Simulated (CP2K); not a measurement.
The system is InPt.

```
CELL_PARAMETERS angstrom
4.69850 0.00000 0.00000
3.63258 2.97998 0.00000
3.63258 1.29935 2.68179
ATOMIC_POSITIONS crystal
Pt 0.00000 0.00000 0.00000
In 0.50000 0.50000 0.50000
```

The cell comes from a database or a generator and needn't be the stable form of this composition.

- Program: CP2K 2026.2
- Task: single point
- Functional: PBE
- Potentials or basis: POTENTIAL_UZH Pt GTH-PBE-q18, In GTH-PBE-q13; TZVP-MOLOPT-PBE-GTH basis
- Density cutoff: 6123 eV
- k mesh: 10 × 10 × 10
- Occupations: fermi-dirac, width 0.05 eV
- Spin: no spin polarisation

On this cell: pressure 0.4 GPa; largest force under 0.003 eV/Å; band gap on the k mesh none (metal or under the smearing width).

The same run follows on a disturbed copy (atoms moved at random, drawn with an rms of 0.05 Å):

```
Pt In
1.0
     4.69850    0.00000    0.00000
     3.63258    2.97998    0.00000
     3.63258    1.29935    2.68179
Pt In
1 1
Direct
  0.96986 0.02138 0.00763
  0.47725 0.51998 0.50635
```

**Question.** What changes?

**Answer.** The energy (extrapolated to zero smearing) moves by +1.0 meV/atom; pressure 0.4 GPa; largest force 0.178 eV/Å; band gap on the k mesh none (metal or under the smearing width).

Forces in eV/Å, atoms in the order of the input:
```
Pt   0.175  0.025  0.016
In  -0.173 -0.024 -0.016
```

Stress tensor (GPa, compression positive):
```
 1.20  0.45  0.28
 0.45  0.06  0.08
 0.28  0.08 -0.02
```

Caveats: the basis of atomic orbitals isn't converged, which shifts pressures, moduli and gaps.

Timing: of two timed runs behind this (PBE single point; inputs of 2 atoms), the shorter took 2.8 min of wall time and the longer 3.8 min, on one thread of Intel Xeon 6975P-C (Granite Rapids). Launch command: `OMP_NUM_THREADS=1 cp2k.psmp -i inpt_scf.inp -o inpt_scf.out`. The hosts were shared, so the times are rough.
